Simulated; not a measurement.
**Rb3Hg (Pm-3m): convergence test of the plane-wave cutoff in Python**

Wanted for Rb3Hg (Pm-3m): a convergence test of the plane-wave cutoff.

Program: the Python package of the program. Level of theory: DFT PBEsol, plane waves, PAW. These are calculated values, not measurements.

## (1) The system

The structure is cubic, space group Pm-3m (No. 221). The conventional cell has a = 6.330 Å, b = 6.330 Å, c = 6.330 Å, α = 90.00°, β = 90.00°, γ = 90.00°. Around Rb (site symmetry 4/mmm) lie 8 Rb at 4.48 Å and 4 Hg at 4.48 Å. Hg (site symmetry m-3m) has 12 Rb at 4.48 Å as nearest neighbours.

The script reads POSCAR_rb3hg:

```text
Rb3Hg
1.0
   6.33022400    0.00000000    0.00000000
   0.00000000    6.33022400    0.00000000
   0.00000000    0.00000000    6.33022400
Rb Hg
3 1
Direct
   0.00000000    0.50000000    0.50000000
   0.50000000    0.00000000    0.50000000
   0.50000000    0.50000000    0.00000000
   0.00000000    0.00000000    0.00000000
```

## (2) The code

Contents of rb3hg_ecut.py:

```python
'''Convergence of Rb3Hg with the plane-wave cutoff.'''

import warnings

import dft as az
from ase.io import read
import pandas as pd

warnings.simplefilter('ignore', az.DeckWarning)

atoms = read('POSCAR_rb3hg', format='vasp')
rb3hg = az.Crystal.from_ase(atoms)

model = (
    rb3hg.calculation()
    .functional('PBEsol')
    .kpoints(4, center='monkhorst-pack')  # the mesh must be finer for metals
    .occupations('gaussian', width=0.3)  # smearing steadies the SCF of a metal
)

rows = []
for value in [250, 350, 450, 550, 650]:
    summary = model.basis(value).run().report
    rows.append((value, summary['free_energy_ev'] / len(summary['lattice']['sites']), summary['n_iterations'], summary['n_pw']))

table = pd.DataFrame(rows, columns=['cutoff (eV)', 'F/atom (eV)', 'iterations', 'plane waves'])
print(table.round(5).to_string(index=False))

# the last row is the reference
for row in rows[:-1]:
    shift = 1000 * (row[1] - rows[-1][1])
    print(f'{row[0]}: {shift:+.2f} meV/atom' + ('  (within 5 meV)' if abs(shift) < 5 else ''))
```

## (3) The input behind the calls

The package turns the script's settings into the engine's input (first run):

```yaml
crystal:
  lattice:
    - [6.330224, 0.0, 0.0]
    - [0.0, 6.330224, 0.0]
    - [0.0, 0.0, 6.330224]
  atoms:
    - { symbol: Rb, position: [0.0, 0.5, 0.5] }
    - { symbol: Rb, position: [0.5, 0.0, 0.5] }
    - { symbol: Rb, position: [0.5, 0.5, 0.0] }
    - { symbol: Hg, position: [0.0, 0.0, 0.0] }
basis:
  ecutwfc: 250.0
kpoints:
  mp_grid:
    grid: [4, 4, 4]
    shift: [0.5, 0.5, 0.5]
hamiltonian:
  xc: pbesol
scf:
  occupations:
    method: gaussian
    width: 0.3
```

## (4) The run

Launch:

```sh
> python rb3hg_ecut.py
```

The program printed:

```text
 cutoff (eV)  F/atom (eV)  iterations  plane waves
         250  -5829.41267           6         2301
         350  -5829.76350           6         3791
         450  -5829.76482           6         5449
         550  -5829.76500           6         7441
         650  -5829.76505           6         9627
250: +352.37 meV/atom
350: +1.55 meV/atom  (within 5 meV)
450: +0.23 meV/atom  (within 5 meV)
550: +0.04 meV/atom  (within 5 meV)
```

It took 3.5 s on 1 thread of AMD EPYC 9R45 (Zen 5), shared host; peak memory 0.65 GiB.

## (5) What changed from run to run

The engine's inputs for some of the other runs:

Run 2, against run 1:

```diff
@@ -12 +12 @@
-  ecutwfc: 250.0
+  ecutwfc: 350.0
```

Run 3, against run 1:

```diff
@@ -12 +12 @@
-  ecutwfc: 250.0
+  ecutwfc: 450.0
```

Run 5, against run 1:

```diff
@@ -12 +12 @@
-  ecutwfc: 250.0
+  ecutwfc: 650.0
```

Lines on the test bed's own set-up are left out of the output.

## (6) The runs side by side

One row for each of the 5 runs:

```
run  cutoff (eV)  energy from run 5 (meV/atom)  SCF cycles  CPU time (s)
  1          250                        352.37           6           0.3
  2          350                          1.55           6           0.3
  3          450                          0.23           6          0.44
  4          550                          0.04           6          0.57
  5          650                          0.00           6          0.72
```

Energies are free energies F = E - TS of the smeared occupations. 

## (7) What came out

| quantity | value |
| --- | --- |
| runs compared | 5 |
| last run but one, from the last | +0.04 meV/atom |
| within 5 meV/atom of the last run from | 350 |

What this shows: From 350 eV on it stays within 5 meV an atom of the value at 650 eV; the first row (250 eV) is off by 352.4 meV and the last but one by 0.04 meV. The energy falls steadily, as expected when plane waves are added. For a metal this k-point mesh is coarse: on a finer one energies can move by several to tens of meV an atom and pressures by half a GPa or more, differences at one mesh by less. The free energy holds a sizeable smearing term, which stands for no physical temperature. Spin-orbit coupling, which matters for elements this heavy, is left out. This cell is a computed structure, which may not be the phase found in nature. Shifts are counted from the last row, which is itself no proven limit.
